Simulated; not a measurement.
# TaN: Sn on a Ta site, part 2 of 3

Aim: put Sn on a Ta site into a supercell of TaN (Fm-3m host), relax it, and see where its spin, its levels and any extra charge sit.

DFT PBE, scalar-relativistic, plane waves, PAW. Earlier steps stand in the parts before.

### 4 The neutral defect

input.yaml reads:

```yaml
crystal:
  lattice:
    - [0.0, 6.537, 6.537]
    - [6.537, 0.0, 6.537]
    - [6.537, 6.537, 0.0]
  atoms:
    - { symbol: Sn, position: [0.1666230671, 0.1643147933, 0.1619199076], spin: 0.2 }
    - { symbol: Ta, position: [0.1575488461, 0.173986243, 0.5075624226] }
    - { symbol: Ta, position: [0.184048289, 0.1702346547, 0.81347324] }
    - { symbol: Ta, position: [0.1796564669, 0.5011265095, 0.1694623614] }
    - { symbol: Ta, position: [0.1650736441, 0.4890382426, 0.4910691924] }
    - { symbol: Ta, position: [0.1534745251, 0.5184688009, 0.8317775006] }
    - { symbol: Ta, position: [0.1602216909, 0.817862403, 0.1713221996] }
    - { symbol: Ta, position: [0.1779127544, 0.8293511932, 0.510925202] }
    - { symbol: Ta, position: [0.1601490678, 0.8242888849, 0.8260969693] }
    - { symbol: Ta, position: [0.5164709643, 0.16612323, 0.153080312] }
    - { symbol: Ta, position: [0.4968394645, 0.1593676013, 0.523334874] }
    - { symbol: Ta, position: [0.5005667706, 0.1676646976, 0.8173798938] }
    - { symbol: Ta, position: [0.4836658783, 0.5039310927, 0.1678021431] }
    - { symbol: Ta, position: [0.51480646, 0.5020481178, 0.4855600855] }
    - { symbol: Ta, position: [0.4980867136, 0.4902414355, 0.8556719811] }
    - { symbol: Ta, position: [0.5070607548, 0.8172981309, 0.1847081611] }
    - { symbol: Ta, position: [0.4901962648, 0.831035137, 0.4992742944] }
    - { symbol: Ta, position: [0.509381855, 0.8452927074, 0.8173723527] }
    - { symbol: Ta, position: [0.829546048, 0.1481256995, 0.1711038957] }
    - { symbol: Ta, position: [0.8234354331, 0.1887262465, 0.4998291845] }
    - { symbol: Ta, position: [0.8216417043, 0.1608747771, 0.8508480518] }
    - { symbol: Ta, position: [0.8181670545, 0.5053966764, 0.1716641314] }
    - { symbol: Ta, position: [0.842541089, 0.4828131239, 0.5033213908] }
    - { symbol: Ta, position: [0.8350380954, 0.5188651657, 0.8276649234] }
    - { symbol: Ta, position: [0.8282409166, 0.855899004, 0.1605313617] }
    - { symbol: Ta, position: [0.8259650323, 0.8326592355, 0.5050736089] }
    - { symbol: Ta, position: [0.8486387648, 0.8104367041, 0.8369454573] }
    - { symbol: "N", position: [0.0206347127, 0.0011954648, -0.0191777853] }
    - { symbol: "N", position: [0.0034675692, 0.0002043367, 0.3359522634], spin: 0.2 }
    - { symbol: "N", position: [-0.0151791821, 0.0078153151, 0.6683640747] }
    - { symbol: "N", position: [-0.0007203029, 0.3279971267, 0.0023914985], spin: 0.2 }
    - { symbol: "N", position: [0.0126267656, 0.3351630309, 0.3139145282], spin: 0.2 }
    - { symbol: "N", position: [-0.0128241022, 0.3295639307, 0.6895491596] }
    - { symbol: "N", position: [-0.0081387375, 0.6621477157, 0.0279419081] }
    - { symbol: "N", position: [-0.017555496, 0.6685184553, 0.3364601359] }
    - { symbol: "N", position: [0.0165247655, 0.668769931, 0.6389128912] }
    - { symbol: "N", position: [0.3326452609, -0.0080467465, 0.0085426532], spin: 0.2 }
    - { symbol: "N", position: [0.3285909054, 0.0163264382, 0.3236961812], spin: 0.2 }
    - { symbol: "N", position: [0.3275987062, -0.0116000147, 0.6689784579] }
    - { symbol: "N", position: [0.3269352277, 0.3297676721, -0.0006969137], spin: 0.2 }
    - { symbol: "N", position: [0.3525738088, 0.3064192708, 0.3393862509] }
    - { symbol: "N", position: [0.3260887146, 0.3620943041, 0.6561467556] }
    - { symbol: "N", position: [0.3331102165, 0.6889433243, -0.0187960253] }
    - { symbol: "N", position: [0.3224055208, 0.665998658, 0.3415855801] }
    - { symbol: "N", position: [0.3514414401, 0.6424400044, 0.6735126033] }
    - { symbol: "N", position: [0.6621966216, -0.0122775937, -0.009548455] }
    - { symbol: "N", position: [0.646536606, 0.0018362442, 0.3514740579] }
    - { symbol: "N", position: [0.6932724208, -0.004491298, 0.6643465372] }
    - { symbol: "N", position: [0.6808119351, 0.3424515643, 0.0016080856] }
    - { symbol: "N", position: [0.6602363853, 0.3239237263, 0.3264053556] }
    - { symbol: "N", position: [0.6555682363, 0.3384803761, 0.6817398039] }
    - { symbol: "N", position: [0.6495070741, 0.6718535029, 0.0051591544] }
    - { symbol: "N", position: [0.6866966521, 0.6702257416, 0.3348856146] }
    - { symbol: "N", position: [0.6624859329, 0.658922316, 0.6651393163] }
magnetization:
  spin_polarized: true
basis:
  ecutwfc: 420
  fft_grid_basis: typed
kpoints:
  mp_grid: { grid: [2, 2, 2] }
hamiltonian:
  xc: pbe
  pseudopotentials: { kind: paw }
scf:
  occupations: { method: gaussian, width: 0.05 }
output:
  forces: true
  stress: false
  eigenvalues: true
  bader: true
  write_density: true
  volumetric_format: npy
  populations: true
```

The run is started by

```bash
> dft run input.yaml --threads 8 --pin off --max-ram 16384MiB --backend cpu --events-out ev --progress --plain --runs-dir out
```

Log:

```text
Warning: RAYON_NUM_THREADS=8 ignored (pool sized by the plan → 8); use --threads N
[... 10 set-up lines as earlier in the session ...]
Crystal: 54 atoms, lattice volume = 558.683 Å³
Basis set: ecut = 420 eV, 10969 PW (Γ), exchange–correlation on 128×128×128 points (8 copies of the dense FFT grid, shifted against one another)
Bands: 299, of which v1, the nominal top of the filled ones, is band 244 counted from 1 (243 counted from 0)
[... 2 set-up lines as earlier in the session ...]
Magnetic group: BNS 1.1 (UNI 1), of the structure as read, at distance tolerance 8.2e-5 Å
k-points: 8
[... 7 set-up lines as earlier in the session ...]
Initial density: superposition of atomic densities (chi_scale 0.1, normalization cell, long waves kept (reshape's long-wave potential 0.28 eV rms))
Starting moments: Σ|m| = 1.4 μB on 7 of 54 sites
[... 2 set-up lines as earlier in the session ...]
SCF iter   1: F=—  HF=-274670.405447 eV  |F-HF|=—  |Δ(HF+E_count)|=         —  Δρ=3.78e-2 (↑3.78e-2 ↓3.45e-2)  dr2=1.03e2  dr2_m=1.07e-1  M=0.052 μB ∫|m|=0.201 μB  β_m=0.30  ethr=3.10e-3  ⟨swp⟩=6.2  Hψ=18603  notcnv=0  defer=182
Mixer restart at iter 1: flushing history
preconditioner: auto → Kerker (q_TF=auto, 2.667 Å⁻¹)  [metal: Δε(μ)=0.019 eV  Ē_g=10.310 eV  σ=0.050 eV  W_gap=0.21  n_scr=168 (ndim 8)  ℏωp=26.2 eV  f_vac=0.000  D(μ)=17.07/eV (n_scr^D=112)]
spin=Collinear: Kerker preconditioning applied to the charge; magnetization (m = ρ↑ − ρ↓) channel mixes plain (no charge-response kernel on spin).
SCF iter   2: F=—  HF=-274666.140379 eV  |F-HF|=—  |Δ(HF+E_count)|=    4.27e0  Δρ=2.46e-2 (↑2.46e-2 ↓2.31e-2)  dr2=5.23e1  dr2_m=5.82e-2  M=0.027 μB ∫|m|=0.156 μB  β_m=0.56  ethr=3.10e-3  ⟨swp⟩=2.4  Hψ=7108  notcnv=0  defer=780
[... 7 lines left out ...]
SCF iter  10: F=—  HF=-274671.265256 eV  |F-HF|=—  |Δ(HF+E_count)|=   9.17e-7  Δρ=5.23e-6 (↑5.19e-6 ↓5.23e-6)  dr2=1.31e-6  dr2_m=5.39e-11  M=0.000 μB ∫|m|=0.000 μB  β_m=0.88  ethr=1.63e-9  ⟨swp⟩=2.0  Hψ=6988  notcnv=0  defer=756
SCF iter  11: F=—  HF=-274671.265255 eV  |F-HF|=—  |Δ(HF+E_count)|=   1.86e-7  Δρ=1.70e-6 (↑1.70e-6 ↓1.67e-6)  dr2=8.74e-8  dr2_m=8.28e-12  M=0.000 μB ∫|m|=0.000 μB  β_m=0.92  ethr=2.69e-10  ⟨swp⟩=2.0  Hψ=6617  notcnv=0  defer=756
SCF iter  12: F=-274671.265255 eV  HF=-274671.265255 eV  |F-HF|=7.63e-9  |Δ(HF+E_count)|=   2.32e-8  Δρ=5.97e-7 (↑5.81e-7 ↓5.97e-7)  dr2=1.03e-8  dr2_m=1.73e-12  M=0.000 μB ∫|m|=0.000 μB  ethr=1.80e-11  ⟨swp⟩=13.8  Hψ=27056  notcnv=0
SCF 1 converged in 12 iterations: F = -274671.265255 eV  dr2 = 1.03e-8
WARN: the starting moments were not kept: the SCF closed with an absolute magnetisation of 3.4e-6 μB, where they sum to 1.4 μB in size (7 sites). That is at most 0.1 of that sum. Measured as dr2_m measures the in/out step, that magnetisation stands 3.5e-13 eV from none, at or under the dr2_threshold of 1.0e-7 eV: it is no larger than a step whose dr2_m would equal this threshold. The system may hold no moment; this SCF shows only that its start led to no more than that. To try another start: raise the starting moments (crystal.atoms[].spin, magnetization.per_species, magnetization.initial_magnetization, or on a non-collinear deck that types none of these the spinor_matrix: blocks that start its atoms; where the total moment is fixed, keep their sum and leave initial_magnetization as it is; typed ones take the place of any that the run laid by itself, positive ones on a crystal's lanthanoids without a Hubbard term where scf.initial_density.shell_occupations: [] is typed) or, if the notice of its spin-set hold's release reads "site moments contracting" or "site moments show no strong build", lengthen the hold (scf.mixing.spin_hold: { on: { confirm: 4 } }). Each may lead to a state that holds a moment. A second SCF, from the converged charge density, with the starting moments and any scf.initial_density.shell_occupations laid on it anew, would have followed, and was not run: the deck does not ask for one (magnetization.retry_lost_moments is false, the default). To let it run, set magnetization.retry_lost_moments: true and run the deck again, where that key's refused combinations let it; where memory then withholds it, that run's warning says so.
SCF converged after 12 iterations
Magnetization: 0.0000 μB (243.5000 up, 243.5000 down)
Absolute magnetization: 0.0000 μB (∫|ρ↑−ρ↓|, with the PAW one-centre terms)
Spin contamination: 0.0000 ħ² per cell (⟨S²⟩ above its minimum at these occupations)
Per-site moments (μB) at R_I (Å): [(-2.146297953831094e-8, 0.8717516954469106), (-4.702021201888474e-9, 0.8911847979378645), (1.8582614845455263e-8, 0.87615243144424), (-2.692123870297059e-8, 0.8924842459401449), (-3.232413202852718e-8, 0.8873062725580765), (-2.7410791420148478e-8, 0.8795611261211197), (9.820751581048107e-9, 0.8696617602731377), (3.431150594707104e-8, 0.8772668168990576), (-2.1401548586146694e-8, 0.8920288365068337), (-3.0952160160560174e-8, 0.8850478988556412), (-2.1619090064411236e-8, 0.8904691361746248), (7.309425089984373e-9, 0.8851147490957275), (3.932090707498304e-9, 0.8927049146943619), (-1.190285550008733e-8, 0.890022166291905), (4.023945298086988e-9, 0.8794907408361197), (7.041103693843608e-9, 0.8820789132896059), (1.2719704788382267e-8, 0.882266681128349), (2.3368727155792594e-8, 0.8896119986779337), (-5.643412315193892e-9, 0.8694545829910633), (1.469411389139277e-8, 0.8803149296969741), (-1.36215098421474e-8, 0.8969597823611666), (-2.404996661033123e-8, 0.8932666992629886), (-9.038584571236295e-9, 0.8800481858575023), (4.9212911201835074e-8, 0.8893571998632923), (-4.4210725869942025e-8, 0.8872957260431119), (-7.982279012807528e-10, 0.8753445540901217), (-2.892868396150827e-9, 0.8886193928219022), (8.990964619784327e-9, 0.8965374311577017), (2.0004235156438416e-7, 0.8833692436674048), (1.4521671011915582e-8, 0.8918154116796273), (1.8837513035583445e-7, 0.8815402861328322), (1.671938824926679e-7, 0.8717516954469106), (1.367863167713662e-9, 0.87615243144424), (1.6436792240453553e-8, 0.8876772928959215), (5.768820549045677e-9, 0.8824762226112767), (4.110550251480468e-9, 0.8772668168990576), (1.8294030762102264e-7, 0.8791864931866682), (1.7202117914275376e-7, 0.8745841499292782), (5.323056331739595e-9, 0.882266681128349), (1.703060167721462e-7, 0.8784847706048954), (1.1644804544790991e-8, 0.8850478988556412), (1.2706428625218129e-8, 0.8900591876269985), (6.7972766098250454e-9, 0.8696617602731377), (1.7441819001576477e-8, 0.8982511705258003), (1.0860532259328878e-8, 0.8795611261211197), (1.7875285798987814e-8, 0.886524650658878), (-1.0331991144406216e-9, 0.8846184542116741), (1.1444505667304818e-8, 0.8753445540901217), (5.1368570815974316e-9, 0.8694545829910633), (7.45391080480247e-9, 0.8932161409005479), (6.257127491900144e-9, 0.8794907408361197), (1.2386749150581153e-8, 0.8820789132896059), (1.3658201050729058e-8, 0.8800481858575023), (-1.9444031845904804e-8, 0.9028397834743923)]
Free energy (F): -274671.265255 eV
Harris-Foulkes:  -274671.265255 eV  (|F-HF|=7.63e-9)
Internal energy: -274671.249043 eV  (E = F + TS)
E sigma→0 (E₀):  -274671.257149 eV
Entropy (-TS):   -0.016213 eV (-0.300 meV/atom)
Fermi energy:    21.906865 eV
--- Per-component energies (eV) ---
  E_band       = -789.051091
  E_kinetic    = 13425.221036
  E_local      = -15327.564997  (includes V_loc(G=0)·N_el)
  E_nonlocal   = 1592.768570
  E_hartree    = 5463.207810
  E_xc         = -7749.125073
  E_vxc        = -7552.731248  (∫ρ·V_xc dr)
  E_paw        = -225917.125766  (= ΣΔE_a)
  E_vpaw       = -3853.166416  (= ΣTr[D̂ρ^β])
  E_aug_tail   = 0.006478  (compensation charges beyond the density's cutoff)
  E_ewald      = -46158.637101
  E_smearing   = -0.016213  (= −TS)
  E_closure    = 0.000000  (closes the sum)
  Σ components = -274671.265255   (vs F -274671.265255, Δ=0.00e0)
--- Forces (eV/Å), atoms counted from 1 ---
  atom   1  Sn     0.01514688     0.00226291     0.02070122
  atom   2  Ta     0.00174869     0.00475838     0.01072265
  atom   3  Ta     0.01007945     0.00041547     0.02612255
  atom   4  Ta    -0.01826229     0.00191559    -0.01169166
  atom   5  Ta     0.04019738     0.01822626     0.00515938
  atom   6  Ta     0.00126437    -0.02632860    -0.01790295
  atom   7  Ta     0.01976083     0.00655540    -0.00223451
  atom   8  Ta    -0.01062140     0.01774254     0.03627661
  atom   9  Ta     0.01682099    -0.00347913    -0.00157714
  atom  10  Ta     0.00123112     0.01577447    -0.01990307
  atom  11  Ta    -0.00890962    -0.01210912     0.01394685
  atom  12  Ta    -0.00162975    -0.01950364     0.01835869
  atom  13  Ta     0.02146594    -0.00065445    -0.02035760
  atom  14  Ta    -0.00060761     0.02198760    -0.02754785
  atom  15  Ta     0.00064856    -0.02641395    -0.00110249
  atom  16  Ta    -0.02752825    -0.02433945    -0.00012156
  atom  17  Ta     0.00999292    -0.03321193    -0.04330559
  atom  18  Ta    -0.00914182    -0.00594979     0.00640422
  atom  19  Ta     0.01703232    -0.00607977     0.01052591
  atom  20  Ta    -0.01258752    -0.00679408    -0.02012839
  atom  21  Ta    -0.01415552     0.00116111    -0.01166198
  atom  22  Ta    -0.02172338     0.00338595     0.03705312
  atom  23  Ta     0.00770630    -0.00840529     0.00784952
  atom  24  Ta    -0.01269906     0.01033837     0.01634916
  atom  25  Ta    -0.00738763     0.02076016     0.00681156
  atom  26  Ta    -0.00407870     0.04144221    -0.02016418
  atom  27  Ta     0.02691356    -0.01737786     0.00740609
  atom  28  N     -0.00040463    -0.00740116     0.00331891
  atom  29  N      0.00076140    -0.00708236    -0.01053841
  atom  30  N     -0.00907774     0.00296417     0.00990740
  atom  31  N      0.00332299     0.00397492    -0.01046160
  atom  32  N     -0.01534535     0.00101253    -0.00707940
  atom  33  N     -0.00215576     0.00808202    -0.02394536
  atom  34  N     -0.01697181     0.01621868    -0.00772239
  atom  35  N     -0.01144320    -0.00469180     0.00826904
  atom  36  N      0.02203467    -0.00574976     0.02576242
  atom  37  N     -0.00993882    -0.00166521    -0.00357182
  atom  38  N     -0.00725128    -0.02124048     0.02209752
  atom  39  N      0.00280781     0.00307388     0.01916464
  atom  40  N     -0.00576699     0.01203274    -0.00226218
  atom  41  N      0.00135566     0.00596653    -0.01244736
  atom  42  N      0.00106105     0.00195916     0.00142191
  atom  43  N     -0.00679105    -0.00345726     0.03068139
  atom  44  N      0.00454814    -0.00476530    -0.00575774
  atom  45  N     -0.00108748     0.02945914    -0.02548300
  atom  46  N      0.01024557    -0.00070670    -0.00774468
  atom  47  N     -0.01254534    -0.00348677    -0.00685310
  atom  48  N      0.00411959     0.00604872    -0.00572347
  atom  49  N     -0.01703711    -0.01351436     0.00460427
  atom  50  N     -0.00202819    -0.01639027     0.00706330
  atom  51  N      0.00144326     0.02685061     0.02326785
  atom  52  N     -0.02133248    -0.00891082    -0.02509569
  atom  53  N      0.02634834    -0.00157594    -0.01529860
  atom  54  N      0.02047593     0.00691792    -0.01153933
  max |Σ_I F_I| component: 2.39e-5 eV/Å
--- Band table (eV; the first three rows and the last of 16) ---
[... 4 lines left out ...]
--- Löwdin populations: 54 sites ---
  site symbol       q [e]    m [muB]
     0     Sn     12.6636    -0.0000
     1     Ta     12.2346    -0.0000
     2     Ta     12.1997     0.0000
     3     Ta     12.2696    -0.0000
     4     Ta     12.2405    -0.0000
     5     Ta     12.2233    -0.0000
     6     Ta     12.1711    -0.0000
     7     Ta     12.2313     0.0000
     8     Ta     12.2258    -0.0000
     9     Ta     12.2606    -0.0000
    10     Ta     12.2616    -0.0000
    11     Ta     12.2133    -0.0000
    12     Ta     12.2139     0.0000
    13     Ta     12.2489    -0.0000
    14     Ta     12.1652     0.0000
    15     Ta     12.2160    -0.0000
    16     Ta     12.1788     0.0000
    17     Ta     12.2375     0.0000
    18     Ta     12.1919    -0.0000
    19     Ta     12.2402     0.0000
    20     Ta     12.2082    -0.0000
    21     Ta     12.2214    -0.0000
    22     Ta     12.2051    -0.0000
    23     Ta     12.2312     0.0000
    24     Ta     12.2590    -0.0000
    25     Ta     12.2005    -0.0000
    26     Ta     12.2570    -0.0000
    27      N      5.7131     0.0000
    28      N      5.8380     0.0000
    29      N      5.7116     0.0000
    30      N      5.8340     0.0000
    31      N      5.7744     0.0000
    32      N      5.6942    -0.0000
    33      N      5.7025     0.0000
    34      N      5.6865     0.0000
    35      N      5.6731     0.0000
    36      N      5.8271     0.0000
    37      N      5.7906     0.0000
    38      N      5.6865     0.0000
    39      N      5.8064     0.0000
    40      N      5.6912     0.0000
    41      N      5.7036     0.0000
    42      N      5.6834     0.0000
    43      N      5.7121     0.0000
    44      N      5.6790     0.0000
    45      N      5.7131     0.0000
    46      N      5.6854    -0.0000
    47      N      5.6636     0.0000
    48      N      5.6778     0.0000
    49      N      5.7226     0.0000
    50      N      5.6895     0.0000
    51      N      5.6903     0.0000
    52      N      5.6723     0.0000
    53      N      5.7284    -0.0000
  spilling = 0.004271 (of n_electrons = 487.000000)
--- Bader charges: 54 sites ---
  site symbol  charge [e]  shift [e]    m [muB]
     0     Sn      2.0923     0.0122     0.0000
     1     Ta      1.7648     0.0011     0.0000
     2     Ta      1.7945     0.0006     0.0000
     3     Ta      1.6492     0.0015     0.0000
     4     Ta      1.7471     0.0007     0.0000
     5     Ta      1.7468     0.0009     0.0000
     6     Ta      1.8689     0.0004     0.0000
     7     Ta      1.7345     0.0010     0.0000
     8     Ta      1.7722     0.0004     0.0000
     9     Ta      1.6866     0.0013     0.0000
    10     Ta      1.6704     0.0009     0.0000
    11     Ta      1.7874     0.0008     0.0000
    12     Ta      1.7978     0.0006     0.0000
    13     Ta      1.7197     0.0010     0.0000
    14     Ta      1.8886     0.0003     0.0000
    15     Ta      1.7750     0.0007     0.0000
    16     Ta      1.8801     0.0001     0.0000
    17     Ta      1.7665     0.0008     0.0000
    18     Ta      1.7986     0.0006     0.0000
    19     Ta      1.7329     0.0008     0.0000
    20     Ta      1.8071     0.0006     0.0000
    21     Ta      1.7852     0.0011     0.0000
    22     Ta      1.8242     0.0002     0.0000
    23     Ta      1.7804     0.0005     0.0000
    24     Ta      1.6885     0.0007     0.0000
    25     Ta      1.8703     0.0003     0.0000
    26     Ta      1.6809     0.0010     0.0000
    27      N     -1.7813     0.0008     0.0000
    28      N     -1.7641     0.0002     0.0000
    29      N     -1.7926     0.0008     0.0000
    30      N     -1.7653     0.0000     0.0000
    31      N     -1.7688     0.0011     0.0000
    32      N     -1.8084     0.0004     0.0000
    33      N     -1.7749     0.0006     0.0000
    34      N     -1.7890     0.0002     0.0000
    35      N     -1.7797     0.0000     0.0000
    36      N     -1.7535     0.0001     0.0000
    37      N     -1.7723     0.0008     0.0000
    38      N     -1.7854     0.0001     0.0000
    39      N     -1.7744     0.0006     0.0000
    40      N     -1.7687     0.0005     0.0000
    41      N     -1.7726     0.0006     0.0000
    42      N     -1.7893     0.0002     0.0000
    43      N     -1.7876     0.0008     0.0000
    44      N     -1.7799     0.0000     0.0000
    45      N     -1.7790     0.0009     0.0000
    46      N     -1.7876     0.0001     0.0000
    47      N     -1.7856     0.0002     0.0000
    48      N     -1.7851     0.0001     0.0000
    49      N     -1.7902     0.0010     0.0000
    50      N     -1.8048     0.0001     0.0000
    51      N     -1.8055     0.0003     0.0000
    52      N     -1.7866     0.0000     0.0000
    53      N     -1.7784     0.0011     0.0000
  estimated error of the sums over rays = 6.3e-4 e
```

Run time: 3 min. Hardware: 8 threads of Arm Neoverse V1, shared host; peak memory 6.3 GiB.

Density of the defect cell less that of the perfect one in a lattice plane of the grid's cell (edges 9.24 and 9.24 Å, at 0.169 of the third edge), which holds Sn and Ta.

Values in e/Å³, 12 rows by 12 columns:
```
 0.02 -0.40 -0.92 -0.05 -0.04 -0.74 -0.38  0.00  0.03  1.03  1.18  0.09
 0.04  0.76  0.26 -0.76 -0.05 -0.61  0.38  0.41  0.00 -0.33  0.31  0.05
-0.02  0.11  1.27  0.21 -0.04 -0.05  0.15  0.82  0.05 -0.03 -1.04 -0.89
-0.02  0.01  0.10  0.09  0.04 -0.01 -0.01  0.07  0.07  0.02 -0.02  0.01
 0.02 -0.45  0.59  0.11  0.10  0.72 -0.33 -0.01  0.07  0.79 -0.05  0.03
-0.03 -0.91  0.24  1.21  0.12  1.01  0.34 -0.77 -0.01  0.81  0.21 -0.65
-0.01 -0.02 -0.57  0.40  0.06  0.08  0.15 -0.66 -0.04  0.00 -0.11 -0.65
-0.03  0.02 -0.03 -0.03 -0.02  0.00  0.00 -0.02 -0.01 -0.04 -0.05 -0.05
-0.03 -0.58 -0.73 -0.05 -0.06 -0.60 -0.06  0.01  0.01 -0.63 -0.97 -0.06
-0.04 -0.17 10.68 -0.67 -0.04 -0.66  0.34  0.60  0.06  0.71  0.29 -0.72
-0.04 -0.02 -0.05 -0.44 -0.01 -0.02 -0.22  0.56  0.07  0.14  1.29  0.39
-0.01 -0.06 -0.04 -0.02 -0.04 -0.04 -0.02  0.01  0.07  0.11  0.16  0.09
```
Columns run along the first of these edges and rows up along the second, over one cell in 12 and 12 even steps from the bottom left corner. Atoms in the plane (fractional): Sn at (0.17, 0.16), Ta at (0.18, 0.50), Ta at (0.16, 0.82), Ta at (0.52, 0.17), Ta at (0.48, 0.50), Ta at (0.51, 0.82), Ta at (0.83, 0.15), Ta at (0.82, 0.51), Ta at (0.83, 0.86).

[end of part 2 of 3]
